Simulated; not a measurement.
# H₂Se (singlet): one geometry, many settings at distance Se1–H3 = 1.349 Å

Aim: run H₂Se (singlet) at one geometry under a spread of methods and options, and see what each costs and gives.

Method: the settings change from run to run; program: unnamed code, Gaussian basis.

17 further runs of the same task are left out: 16 that didn't finish, 1 set aside as unsound or not needed. Runs told in other sessions of the task aren't counted.

## Step 1: What is computed

The geometry derives from a PBE0/def2-TZVP stationary point (not a proven minimum). One bond is set to the value named and the two fragments are kept rigid. No spin-orbit coupling is included. The filled d shell of Se may be among the frozen orbitals whatever the setting's name suggests.

3 atoms, charge 0, spin multiplicity 1.

Atoms are counted from 1 here; the program's logs count them from 0.

Bond lengths: Se1–H2 1.467 Å, Se1–H3 1.349 Å. Angles: H2–Se1–H3 91.2°.

## Step 2: BCCD(T) on UHF/6-31G

Input file in.yaml:

```yaml
crystal:
  periodic: [false, false, false]
  atoms:
    - {symbol: Se, position_ang: [0.000000, -0.024528, 0.001048]}
    - {symbol: H, position_ang: [0.000000, 1.001970, -1.046742]}
    - {symbol: H, position_ang: [0.000000, 0.919512, 0.964681]}
basis:
  gaussian: {orbitals: 6-31G}
magnetization: {spin_polarized: true, initial_magnetization: 0}
correlation: {method: bccd_t, electrons: outside_noble_gas}
```

The run is started by

```bash
$ dft run in.yaml --threads 1 --pin off --events-out ev --progress --plain --max-ram 2393MiB
```

The log of the run:

```text
Functional definition: HF
  name "HF"
  cite "Fock, Z. Phys. 61, 126 (1930) doi:10.1007/BF01340294"
  parent pbe
  exchange = exact_x
  correlation = 0
314 factors; integrals over basis functions are off by at most 6.4e-4 eV
mean field evaluation 1: about -65323.5514 eV, gradient 7.7e0 eV
mean field evaluation 2: about -65323.5757 eV, gradient 7.8e0 eV
mean field evaluation 4: about -65324.1149 eV, gradient 7.3e-1 eV
mean field evaluation 8: about -65324.1162 eV, gradient 6.0e-4 eV
mean field evaluation 16: about -65324.1162 eV, gradient 3.2e-6 eV
mean field -65324.11617452 eV, -2400.6169911374 hartree, gradient 3.2e-6 eV, S^2 0.000000; 0 other end points of the search recorded, 0 dependent functions left out
14 core orbitals not correlated: weight in the atoms' cores, before any rotation towards them, 0.999 or more for the frozen orbitals, at most 0.000 for the correlated occupied ones
reference -65324.11617452 eV, -2400.6169911374 hartree; 4, 4 occupied and 15, 15 virtual orbitals, 314 factors
second order -1.50921928 eV of doubles, -0.00000000 eV of singles
cycle   1  -1.80709006 eV  change   -3.0e-1 eV  update   4.2e-2
cycle   2  -1.93011434 eV  change   -1.2e-1 eV  update   1.6e-2
cycle   3  -1.93455172 eV  change   -4.4e-3 eV  update   3.0e-3
cycle   4  -1.93457488 eV  change   -2.3e-5 eV  update   6.4e-4
cycle   5  -1.93450899 eV  change    6.6e-5 eV  update   1.8e-4
cycle   6  -1.93446773 eV  change    4.1e-5 eV  update   3.9e-5
cycle   7  -1.93448033 eV  change   -1.3e-5 eV  update   7.3e-6
cycle   8  -1.93447830 eV  change    2.0e-6 eV  update   1.3e-6
perturbative correction -0.01929368 eV, -0.0007090297 hartree
Total energy: -65326.06994650 eV, -2400.6887909332 hartree
```

Run time: 0.6 s. Hardware: 1 thread of Arm Neoverse V1, shared host.

From the report: ⟨S²⟩ of the determinant 0.000 (pure singlet: 0.00); correlation -1.9538 eV; largest double amplitude 0.06.

## Step 3: BCCD(T) on UHF/6-31G

in.yaml, as its differences from that of step 2:

```diff
@@ -10 +10,2 @@
 correlation: {method: bccd_t, electrons: outside_noble_gas}
+output: {forces: true}
```

Same command.

The log of the run, shortened:

```text
Functional definition: HF
  name "HF"
  cite "Fock, Z. Phys. 61, 126 (1930) doi:10.1007/BF01340294"
  parent pbe
[...]
314 factors; integrals over basis functions are off by at most 6.4e-4 eV
[...]
mean field -65324.11617452 eV, -2400.6169911374 hartree, gradient 3.2e-6 eV, S^2 0.000000; 0 other end points of the search recorded, 0 dependent functions left out
14 core orbitals not correlated: weight in the atoms' cores, before any rotation towards them, 0.999 or more for the frozen orbitals, at most 0.000 for the correlated occupied ones
reference -65324.11617452 eV, -2400.6169911374 hartree; 4, 4 occupied and 15, 15 virtual orbitals, 314 factors
second order -1.50921928 eV of doubles, -0.00000000 eV of singles
cycle   1  -1.80709006 eV  change   -3.0e-1 eV  update   4.2e-2
[...]
cycle   8  -1.93447834 eV  change    2.0e-6 eV  update   1.3e-6
perturbative correction -0.01929368 eV, -0.0007090297 hartree
[...]
Total energy: -65326.06994654 eV, -2400.6887909349 hartree
Atom 0 at     0.000000    -0.024528     0.001048 Å, force     0.000000    -3.158055    -2.486333 eV/Å
Atom 1 at     0.000000     1.001970    -1.046742 Å, force     0.000000     0.368124    -0.539001 eV/Å
Atom 2 at     0.000000     0.919512     0.964681 Å, force     0.000000     2.789932     3.025334 eV/Å
Dipole moment:    -0.000000     0.291520     0.027093 e Å
```

Wall time 0.87 s (1 thread of Arm Neoverse V1, shared host).

From the report: ⟨S²⟩ of the determinant 0.000 (pure singlet: 0.00); correlation -1.9538 eV; largest double amplitude 0.06.

## Step 4: MRCISD+Q(2,3)/6-31G

in.yaml, as its differences from that of step 3:

```diff
@@ -8,4 +8,2 @@
   gaussian: {orbitals: 6-31G}
-magnetization: {spin_polarized: true, initial_magnetization: 0}
-correlation: {method: bccd_t, electrons: outside_noble_gas}
-output: {forces: true}
+correlation: {method: fic_mrcisd_q, electrons: outside_noble_gas, active_space: {window: {electrons: 2, orbitals: 3}}}
```

The command is unchanged.

The log of the run, shortened:

```text
Functional definition: HF
  name "HF"
  cite "Fock, Z. Phys. 61, 126 (1930) doi:10.1007/BF01340294"
  parent pbe
[...]
314 factors; integrals over basis functions are off by at most 6.4e-4 eV
[...]
mean field -65324.11617452 eV, -2400.6169911374 hartree, gradient 4.1e-6 eV, S^2 0.000000; 0 other end points of the search recorded, 0 dependent functions left out
reference -65324.11617452 eV, -2400.6169911374 hartree; 18, 18 occupied and 15, 15 virtual orbitals, 314 factors
state -65324.66811643 eV, -2400.6372746283 hartree
contracted CI cycle   1: correlation 0.00000000 eV, 0.0000000000 hartree, residual 9.42e0 eV
contracted CI cycle   2: correlation -1.31090406 eV, -0.0481748355 hartree, residual 1.70e0 eV
contracted CI cycle   3: correlation -1.36198075 eV, -0.0500518692 hartree, residual 4.40e-1 eV
contracted CI cycle   4: correlation -1.36511519 eV, -0.0501670579 hartree, residual 1.47e-1 eV
contracted CI cycle   5: correlation -1.36550464 eV, -0.0501813700 hartree, residual 5.11e-2 eV
contracted CI cycle   6: correlation -1.36555057 eV, -0.0501830577 hartree, residual 1.57e-2 eV
contracted CI cycle   7: correlation -1.36555466 eV, -0.0501832080 hartree, residual 4.80e-3 eV
contracted CI cycle   8: correlation -1.36555503 eV, -0.0501832217 hartree, residual 1.60e-3 eV
contracted CI cycle   9: correlation -1.36555508 eV, -0.0501832235 hartree, residual 6.39e-4 eV
state -65324.66811643 eV, -2400.6372746283 hartree; corrected -65326.07462038 eV, -2400.6889626954 hartree
Total energy: -65326.07462038 eV, -2400.6889626954 hartree
```

Wall time 0.87 s (1 thread of Arm Neoverse V1, shared host).

From the report: 9 determinants; active occupations 1.97, 0.03, 0.00.

## Step 5: CCSD/cc-pVTZ-DK

Input file in.yaml:

```yaml
crystal:
  periodic: [false, false, false]
  atoms:
    - {symbol: Se, position_ang: [0.000000, -0.024528, 0.001048]}
    - {symbol: H, position_ang: [0.000000, 1.001970, -1.046742]}
    - {symbol: H, position_ang: [0.000000, 0.919512, 0.964681]}
basis:
  gaussian: {orbitals: cc-pVTZ-DK}
magnetization: {spin_polarized: false}
hamiltonian: {xc: {name: r2SCAN}}
correlation: {method: ccsd, electrons: outside_noble_gas}
```

Same command.

The log of the run, shortened:

```text
Functional definition: r2SCAN
  name "r2SCAN"
  cite "Furness, Kaplan, Ning, Perdew & Sun, J. Phys. Chem. Lett. 11, 8208 (2020) doi:10.1021/acs.jpclett.0c02405"
  cite "Furness, Kaplan, Ning, Perdew & Sun, J. Phys. Chem. Lett. 11, 9248 (2020) doi:10.1021/acs.jpclett.0c03077"
  parent r2scan
[...]
423 factors; integrals over basis functions are off by at most 1.1e-3 eV
[...]
mean field -66152.57577697 eV, -2431.0623199772 hartree, gradient 7.9e-7 eV, S^2 0.000000; 0 other end points of the search recorded, 0 dependent functions left out
14 core orbitals not correlated: weight in the atoms' cores, before any rotation towards them, 1.000 or more for the frozen orbitals, at most 0.000 for the correlated occupied ones
reference -66102.98780485 eV, -2429.2399956137 hartree; 4, 4 occupied and 53, 53 virtual orbitals, 423 factors
second order -4.68382628 eV of doubles, -0.12792873 eV of singles
cycle   1  -5.17683833 eV  change   -3.7e-1 eV  update   4.3e-2
[...]
cycle   8  -5.31930973 eV  change    2.0e-6 eV  update   3.8e-6
Total energy: -66108.30711458 eV, -2429.4354766409 hartree
Relativity: scalar
```

Run time: 2.6 s. Hardware: 1 thread of Arm Neoverse V1, shared host.

From the report: correlation -5.3193 eV; T1 0.011; largest double amplitude 0.04. The orbitals are Kohn-Sham ones, so correlation energy and T1 don't compare with those on Hartree-Fock orbitals.

## Step 6: CISD/6-31G*

Input file in.yaml:

```yaml
crystal:
  periodic: [false, false, false]
  atoms:
    - {symbol: Se, position_ang: [0.000000, -0.024528, 0.001048]}
    - {symbol: H, position_ang: [0.000000, 1.001970, -1.046742]}
    - {symbol: H, position_ang: [0.000000, 0.919512, 0.964681]}
basis:
  gaussian: {orbitals: "6-31G*"}
correlation: {active_space: {ras: {orbitals: [4, 0, 21], electrons: 8, max_holes: 2, max_particles: 2}, fixed_orbitals: true}}
```

The command is unchanged.

The log of the run:

```text
Functional definition: HF
  name "HF"
  cite "Fock, Z. Phys. 61, 126 (1930) doi:10.1007/BF01340294"
  parent pbe
  exchange = exact_x
  correlation = 0
395 factors; integrals over basis functions are off by at most 6.1e-4 eV
mean field evaluation 1: about -65325.5296 eV, gradient 1.0e1 eV
mean field evaluation 2: about -65325.5295 eV, gradient 1.0e1 eV
mean field evaluation 4: about -65326.0232 eV, gradient 1.3e0 eV
mean field evaluation 8: about -65326.0283 eV, gradient 4.7e-3 eV
mean field -65326.02831789 eV, -2400.6872611099 hartree, gradient 7.1e-6 eV, S^2 0.000000; 0 other end points of the search recorded, 0 dependent functions left out
reference -65326.02831789 eV, -2400.6872611099 hartree; 18, 18 occupied and 21, 21 virtual orbitals, 395 factors
state -65329.45992302 eV, -2400.8133702725 hartree
Total energy: -65329.45992302 eV, -2400.8133702725 hartree
```

Run time: 0.6 s. Hardware: 1 thread of Arm Neoverse V1, shared host.

From the report: 5,137 determinants.

## Step 7: NEVPT2(6,5)/6-31G

Input file in.yaml:

```yaml
crystal:
  periodic: [false, false, false]
  atoms:
    - {symbol: Se, position_ang: [0.000000, -0.024528, 0.001048]}
    - {symbol: H, position_ang: [0.000000, 1.001970, -1.046742]}
    - {symbol: H, position_ang: [0.000000, 0.919512, 0.964681]}
basis:
  gaussian: {orbitals: 6-31G}
correlation: {method: sc_nevpt2, electrons: outside_noble_gas, active_space: {window: {electrons: 6, orbitals: 5}}}
```

Launched as before.

The log of the run:

```text
Functional definition: HF
  name "HF"
  cite "Fock, Z. Phys. 61, 126 (1930) doi:10.1007/BF01340294"
  parent pbe
  exchange = exact_x
  correlation = 0
314 factors; integrals over basis functions are off by at most 6.4e-4 eV
mean field evaluation 1: about -65323.5514 eV, gradient 1.1e1 eV
mean field evaluation 2: about -65323.5757 eV, gradient 1.1e1 eV
mean field evaluation 4: about -65324.1149 eV, gradient 1.0e0 eV
mean field evaluation 8: about -65324.1162 eV, gradient 7.7e-4 eV
mean field -65324.11617452 eV, -2400.6169911374 hartree, gradient 4.1e-6 eV, S^2 0.000000; 0 other end points of the search recorded, 0 dependent functions left out
reference -65324.11617452 eV, -2400.6169911374 hartree; 18, 18 occupied and 15, 15 virtual orbitals, 314 factors
state -65325.12642724 eV, -2400.6541172401 hartree
state -65325.12642724 eV, -2400.6541172401 hartree; corrected -65325.88314264 eV, -2400.6819260181 hartree
Total energy: -65325.88314264 eV, -2400.6819260181 hartree
```

Run time: 0.72 s. Hardware: 1 thread of Arm Neoverse V1, shared host.

From the report: 100 determinants; active occupations 2.00, 1.98, 1.97, 0.04, 0.02.

## Step 8: The runs in one table

Where basis and cores are those of an earlier FCI/6-31G run (-65326.0747 eV), and the records show the same count of frozen orbitals and kind of state, the miss against it is given; a blank cell means that this couldn't be shown.

| level | correlated | functions | energy (eV) | from FCI (meV) | time |
| --- | --- | --- | --- | --- | --- |
| BCCD(T) on UHF/6-31G | outside noble gas | 33 | -65326.0699 | 4.8 | 0.6 s |
| BCCD(T) on UHF/6-31G | outside noble gas | 33 | -65326.0699 | 4.8 | 0.87 s |
| MRCISD+Q(2,3)/6-31G | outside noble gas | 33 | -65326.0746 | 0.1 | 0.87 s |
| CCSD/cc-pVTZ-DK (on r2SCAN orbitals) | outside noble gas | 71 | -66108.3071 |  | 2.6 s |
| CISD/6-31G* | outside noble gas | 39 | -65329.4599 |  | 0.6 s |
| NEVPT2(6,5)/6-31G | outside noble gas | 33 | -65325.8831 | 191.6 | 0.72 s |

## Step 9: Outcome

| quantity | value |
| --- | --- |
| runs | 6 |
| quickest | BCCD(T) on UHF/6-31G, 0.6 s |
| slowest | CCSD/cc-pVTZ-DK (on r2SCAN orbitals), 2.6 s |

In words: Total energies in different bases, with other cores or another treatment of relativity can't be set against each other. «valence» and «outside noble gas» are the program's key words; the logs give how many orbitals each freezes, and for Ga to Kr the 3d shell needn't follow the word's plain sense. CCSD/cc-pVTZ-DK (on r2SCAN orbitals) took 4 times as long as BCCD(T) on UHF/6-31G; the jobs differ in more than the method. Among the correlated runs with a miss given, it spans +0 to +192 meV.
